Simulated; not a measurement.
# AlFGaH₇Si₂: a spread of methods and bases, part 2 of 2

Gaussian basis; the settings change from run to run. The steps go on from the part before.

### Step 7. r2SCAN50/ANO-RCC-VTZP

Set apart from the defaults: a grid of angular degree 47.

Contents of in.yaml:

```yaml
crystal:
  periodic: [false, false, false]
  atoms:
    - {symbol: F, position_ang: [-2.728750, -1.242472, 1.908100]}
    - {symbol: Al, position_ang: [-1.543543, -0.516188, 1.010506]}
    - {symbol: Ga, position_ang: [-0.479479, 1.742255, 1.298748]}
    - {symbol: Si, position_ang: [-0.433050, -1.592711, -0.903876]}
    - {symbol: Si, position_ang: [1.355474, -0.076736, -0.826552]}
    - {symbol: H, position_ang: [-1.005341, 3.002826, 0.513334]}
    - {symbol: H, position_ang: [0.715848, 1.958598, 2.301960]}
    - {symbol: H, position_ang: [-1.140860, -1.362032, -2.197691]}
    - {symbol: H, position_ang: [0.080464, -2.989947, -0.875921]}
    - {symbol: H, position_ang: [2.355690, -0.448052, 0.208644]}
    - {symbol: H, position_ang: [0.776453, 1.248312, -0.343681]}
    - {symbol: H, position_ang: [2.047105, 0.276148, -2.093571]}
basis:
  gaussian: {orbitals: ANO-RCC-VTZP, final_grid: {core_spheres: 20, valence_spheres: 16, degree: 47}}
hamiltonian: {xc: {name: r2SCAN50}}
output: {forces: true}
```

On the command line:

```bash
> dft run in.yaml --threads 2 --pin off --events-out ev --progress --plain --max-ram 32768MiB --backend cuda --devices 0, --max-vram 18GiB
```

Log, cut to the lines that bear on the results:

```text
Functional definition: r2SCAN50
  name "r2SCAN50"
  cite "Bursch, Neugebauer, Ehlert & Grimme, J. Chem. Phys. 156, 134105 (2022) doi:10.1063/5.0086040"
  cite "Furness, Kaplan, Ning, Perdew & Sun, J. Phys. Chem. Lett. 11, 8208 (2020) doi:10.1021/acs.jpclett.0c02405"
  cite "Furness, Kaplan, Ning, Perdew & Sun, J. Phys. Chem. Lett. 11, 9248 (2020) doi:10.1021/acs.jpclett.0c03077"
  parent r2scan
[...]
2434 factors; their error is unknown
[...]
mean field -78122.71263556 eV, -2870.9567358803 hartree, gradient 5.1e-5 eV, S^2 0.000000; 0 other end points of the search recorded, 0 dependent functions left out
[...]
reference -78122.71265242 eV, -2870.9567364998 hartree; 44, 44 occupied and 229, 229 virtual orbitals, 2434 factors
Total energy: -78122.71265242 eV, -2870.9567364998 hartree
Relativity: scalar
[...]
Atom 2 at    -0.479479     1.742255     1.298748 Å, force     0.049668     0.197679     0.062151 eV/Å
Atom 3 at    -0.433050    -1.592711    -0.903876 Å, force     0.007741    -0.056211    -0.100161 eV/Å
Atom 4 at     1.355474    -0.076736    -0.826552 Å, force     0.133688     0.165758    -0.001451 eV/Å
Atom 5 at    -1.005341     3.002826     0.513334 Å, force     0.127483    -0.294347     0.190103 eV/Å
Atom 6 at     0.715848     1.958598     2.301960 Å, force    -0.279727    -0.044876    -0.241552 eV/Å
Atom 7 at    -1.140860    -1.362032    -2.197691 Å, force     0.092130    -0.033598     0.183399 eV/Å
Atom 8 at     0.080464    -2.989947    -0.875921 Å, force    -0.083238     0.198807     0.005495 eV/Å
Atom 9 at     2.355690    -0.448052     0.208644 Å, force    -0.145242     0.045549    -0.149118 eV/Å
Atom 10 at     0.776453     1.248312    -0.343681 Å, force     0.091607    -0.205572    -0.080020 eV/Å
Atom 11 at     2.047105     0.276148    -2.093571 Å, force    -0.102014    -0.069994     0.188846 eV/Å
Dipole moment:     0.193799    -0.107008    -0.258478 e Å
```

Wall time 11 s (1 × H100 (card shared with other runs) with 2 threads of AMD EPYC 7R13, shared host); peak host memory 1.2 GiB.

Largest force 0.406 eV/Å, dipole 1.63 D.

### Step 8. r2SCAN0/def2-SVP

Set apart from the defaults: multiplicity 3, a point charge of 0.50 e beside it, D3(BJ) with three-body dispersion.

in.yaml, as its differences from that of step 7:

```diff
@@ -16,4 +16,5 @@
 basis:
-  gaussian: {orbitals: ANO-RCC-VTZP, final_grid: {core_spheres: 20, valence_spheres: 16, degree: 47}}
-hamiltonian: {xc: {name: r2SCAN50}}
+  gaussian: {orbitals: def2-SVP, point_charges: [{charge: 0.50, position_ang: [5.252, 0.094, -0.436]}]}
+magnetization: {spin_polarized: true, initial_magnetization: 2}
+hamiltonian: {xc: {name: r2SCAN0}, dispersion: d3bjatm}
 output: {forces: true}
```

On the command line:

```bash
> dft run in.yaml --threads 2 --pin off --events-out ev --progress --plain --max-ram 32768MiB --backend cpu
```

Log, cut to the lines that bear on the results:

```text
Functional definition: r2SCAN0
  name "r2SCAN0"
  cite "Bursch, Neugebauer, Ehlert & Grimme, J. Chem. Phys. 156, 134105 (2022) doi:10.1063/5.0086040"
  cite "Furness, Kaplan, Ning, Perdew & Sun, J. Phys. Chem. Lett. 11, 8208 (2020) doi:10.1021/acs.jpclett.0c02405"
  cite "Furness, Kaplan, Ning, Perdew & Sun, J. Phys. Chem. Lett. 11, 9248 (2020) doi:10.1021/acs.jpclett.0c03077"
  parent r2scan
[...]
1304 factors; integrals over basis functions are off by at most 9.9e-4 eV
[...]
mean field -77538.72813916 eV, -2849.4957014764 hartree, gradient 2.3e-5 eV, S^2 2.008501; 5 other end points of the search recorded, 0 dependent functions left out
[...]
reference -77538.72815365 eV, -2849.4957020091 hartree; 45, 43 occupied and 90, 92 virtual orbitals, 1304 factors
Total energy: -77538.84440231 eV, -2849.4999740685 hartree
[...]
Atom 2 at    -0.479479     1.742255     1.298748 Å, force     0.769396     0.704481    -0.256415 eV/Å
Atom 3 at    -0.433050    -1.592711    -0.903876 Å, force     0.165510     0.868403    -0.141499 eV/Å
Atom 4 at     1.355474    -0.076736    -0.826552 Å, force    -0.481812    -0.071204     0.170512 eV/Å
Atom 5 at    -1.005341     3.002826     0.513334 Å, force    -0.177337    -0.278651    -0.079080 eV/Å
Atom 6 at     0.715848     1.958598     2.301960 Å, force    -0.176000    -0.230080     0.185556 eV/Å
Atom 7 at    -1.140860    -1.362032    -2.197691 Å, force    -0.045996    -0.186607    -0.061141 eV/Å
Atom 8 at     0.080464    -2.989947    -0.875921 Å, force    -0.117757    -0.028391     0.243277 eV/Å
Atom 9 at     2.355690    -0.448052     0.208644 Å, force     0.216309     0.016560    -0.019149 eV/Å
Atom 10 at     0.776453     1.248312    -0.343681 Å, force    -0.009336    -0.003394     0.047413 eV/Å
Atom 11 at     2.047105     0.276148    -2.093571 Å, force     0.178986     0.036590    -0.095263 eV/Å
Dipole moment:     0.119307     0.241131    -0.193052 e Å
```

Run time: 28 s. Hardware: 2 threads of AMD EPYC 7R13, shared host.

Largest force 1.074 eV/Å, dipole 1.59 D, ⟨S²⟩ 2.009.

### Step 9. rPW86-PBE/def2-mTZVP

Options: charge +1, multiplicity 2.

in.yaml, as its differences from that of step 8:

```diff
@@ -16,5 +16,5 @@
 basis:
-  gaussian: {orbitals: def2-SVP, point_charges: [{charge: 0.50, position_ang: [5.252, 0.094, -0.436]}]}
-magnetization: {spin_polarized: true, initial_magnetization: 2}
-hamiltonian: {xc: {name: r2SCAN0}, dispersion: d3bjatm}
-output: {forces: true}
+  gaussian: {orbitals: def2-mTZVP}
+total_charge: 1
+magnetization: {spin_polarized: true, initial_magnetization: 1}
+hamiltonian: {xc: {name: rPW86-PBE}}
```

The command is unchanged.

Log:

```text
Functional definition: rPW86-PBE
  name "rPW86-PBE"
  cite "Murray, Lee & Langreth, J. Chem. Theory Comput. 5, 2754 (2009) doi:10.1021/ct900365q"
  cite "Perdew, Burke & Ernzerhof, Phys. Rev. Lett. 77, 3865 (1996) doi:10.1103/PhysRevLett.77.3865"
  parent pbe
  exchange = rpw86_x
  correlation = pbe_c
1485 factors; their error is unknown
mean field evaluation 1: about -77594.5778 eV, gradient 6.1e1 eV
mean field evaluation 2: about -77355.5438 eV, gradient 1.9e2 eV
mean field evaluation 4: about -77602.6657 eV, gradient 2.7e1 eV
mean field evaluation 8: about -77605.7355 eV, gradient 4.7e-1 eV
mean field evaluation 16: about -77605.7023 eV, gradient 2.3e-3 eV
mean field -77605.70232941 eV, -2851.9569575715 hartree, gradient 3.9e-5 eV, S^2 0.752794; 2 other end points of the search recorded, 0 dependent functions left out
reference -77605.70248397 eV, -2851.9569632513 hartree; 44, 43 occupied and 98, 99 virtual orbitals, 1485 factors
Total energy: -77605.70248397 eV, -2851.9569632513 hartree
```

Run time: 11 s. Hardware: 2 threads of AMD EPYC 7R13, shared host.

⟨S²⟩ 0.753.

### Step 10. SPW92/def2-SVPD

Options: unrestricted orbitals, coordinates scaled by 1.05, relativity set to none.

Contents of in.yaml:

```yaml
crystal:
  periodic: [false, false, false]
  atoms:
    - {symbol: F, position_ang: [-2.865188, -1.304596, 2.003505]}
    - {symbol: Al, position_ang: [-1.620720, -0.541997, 1.061031]}
    - {symbol: Ga, position_ang: [-0.503453, 1.829367, 1.363685]}
    - {symbol: Si, position_ang: [-0.454702, -1.672346, -0.949070]}
    - {symbol: Si, position_ang: [1.423248, -0.080573, -0.867879]}
    - {symbol: H, position_ang: [-1.055608, 3.152967, 0.539001]}
    - {symbol: H, position_ang: [0.751640, 2.056527, 2.417058]}
    - {symbol: H, position_ang: [-1.197903, -1.430133, -2.307575]}
    - {symbol: H, position_ang: [0.084487, -3.139444, -0.919717]}
    - {symbol: H, position_ang: [2.473474, -0.470455, 0.219077]}
    - {symbol: H, position_ang: [0.815275, 1.310727, -0.360865]}
    - {symbol: H, position_ang: [2.149460, 0.289956, -2.198250]}
basis:
  gaussian: {orbitals: def2-SVPD}
magnetization: {spin_polarized: true, initial_magnetization: 0}
hamiltonian: {xc: {name: SPW92}, pseudopotentials: {relativity: none}}
output: {forces: true}
```

Same command.

Log, cut to the lines that bear on the results:

```text
Functional definition: SPW92
  name "SPW92"
  cite "Dirac, Proc. Camb. Phil. Soc. 26, 376 (1930) doi:10.1017/S0305004100016108"
  cite "Slater, Phys. Rev. 81, 385 (1951) doi:10.1103/PhysRev.81.385"
  cite "Perdew & Wang, Phys. Rev. B 45, 13244 (1992) doi:10.1103/PhysRevB.45.13244"
[...]
1733 factors; their error is unknown
[...]
mean field -77353.34463638 eV, -2842.6829834069 hartree, gradient 2.5e-5 eV, S^2 0.000000; 0 other end points of the search recorded, 0 dependent functions left out
[...]
reference -77353.34470419 eV, -2842.6829858989 hartree; 44, 44 occupied and 145, 145 virtual orbitals, 1733 factors
Total energy: -77353.34470419 eV, -2842.6829858989 hartree
Atom 0 at    -2.865188    -1.304596     2.003505 Å, force     0.883610     0.531138    -0.672165 eV/Å
Atom 1 at    -1.620720    -0.541997     1.061031 Å, force    -0.105160    -0.133149     0.081693 eV/Å
Atom 2 at    -0.503453     1.829367     1.363685 Å, force     0.215198     0.060806    -0.160494 eV/Å
Atom 3 at    -0.454702    -1.672346    -0.949070 Å, force     0.224921     0.336955    -0.006177 eV/Å
Atom 4 at     1.423248    -0.080573    -0.867879 Å, force    -0.140546    -0.025620     0.141228 eV/Å
Atom 5 at    -1.055608     3.152967     0.539001 Å, force     0.296985    -0.737219     0.425894 eV/Å
Atom 6 at     0.751640     2.056527     2.417058 Å, force    -0.673384    -0.153276    -0.579736 eV/Å
Atom 7 at    -1.197903    -1.430133    -2.307575 Å, force     0.411376    -0.126797     0.701696 eV/Å
Atom 8 at     0.084487    -3.139444    -0.919717 Å, force    -0.264597     0.779788    -0.020567 eV/Å
Atom 9 at     2.473474    -0.470455     0.219077 Å, force    -0.567142     0.220378    -0.584443 eV/Å
Atom 10 at     0.815275     1.310727    -0.360865 Å, force     0.118823    -0.564048    -0.035987 eV/Å
Atom 11 at     2.149460     0.289956    -2.198250 Å, force    -0.400084    -0.188956     0.709059 eV/Å
Dipole moment:     0.267841    -0.038013    -0.289341 e Å
```

Run time: 3.8 s. Hardware: 2 threads of AMD EPYC 7R13, shared host.

Largest force 1.231 eV/Å, dipole 1.90 D, ⟨S²⟩ 0.000.

### Step 11. The runs in one table

| level | charge | multiplicity | geometry | functions | energy (eV) | time |
| --- | --- | --- | --- | --- | --- | --- |
| PBE0/def2-TZVPD | -1 | 2 | relaxed | 286 | -77546.052 | 13 s |
| B2GP-PLYP/x2c-TZVPPall | 0 | 1 | shaken | 303 | -77312.837 | 6 s |
| wB97X-V/def2-TZVP | -1 | 2 | relaxed | 232 | -77555.757 | 81 s |
| SPW92/cc-pVDZ | 0 | 1 | relaxed, point charge | 130 | -77819.600 | 1.3 s |
| wB97/cc-pVTZ-DK | -1 | 2 | relaxed | 273 | -78134.330 | 19 s |
| r2SCAN50/ANO-RCC-VTZP | 0 | 1 | relaxed | 273 | -78122.713 | 11 s |
| r2SCAN0/def2-SVP | 0 | 3 | relaxed, point charge | 135 | -77538.844 | 28 s |
| rPW86-PBE/def2-mTZVP | 1 | 2 | relaxed | 142 | -77605.702 | 11 s |
| SPW92/def2-SVPD | 0 | 1 | scaled | 189 | -77353.345 | 3.8 s |

### Step 12. Outcome

The summary covers parts 1 to 2.

| quantity | value |
| --- | --- |
| runs | 9 |
| quickest | SPW92/cc-pVDZ, 1.3 s |
| slowest | wB97X-V/def2-TZVP, 81 s |

In words: The runs differ in state or geometry as well as level, so their energies can't be set against each other. wB97X-V/def2-TZVP took 64 times as long as SPW92/cc-pVDZ. The jobs differ in tasks and options as well as level. At the PBE0-D4/def2-TZVP geometry and in the same state, runs without warnings or point charges leave forces up to 0.41 eV/Å (r2SCAN50/ANO-RCC-VTZP), against 1.2 eV/Å where the atoms were moved.
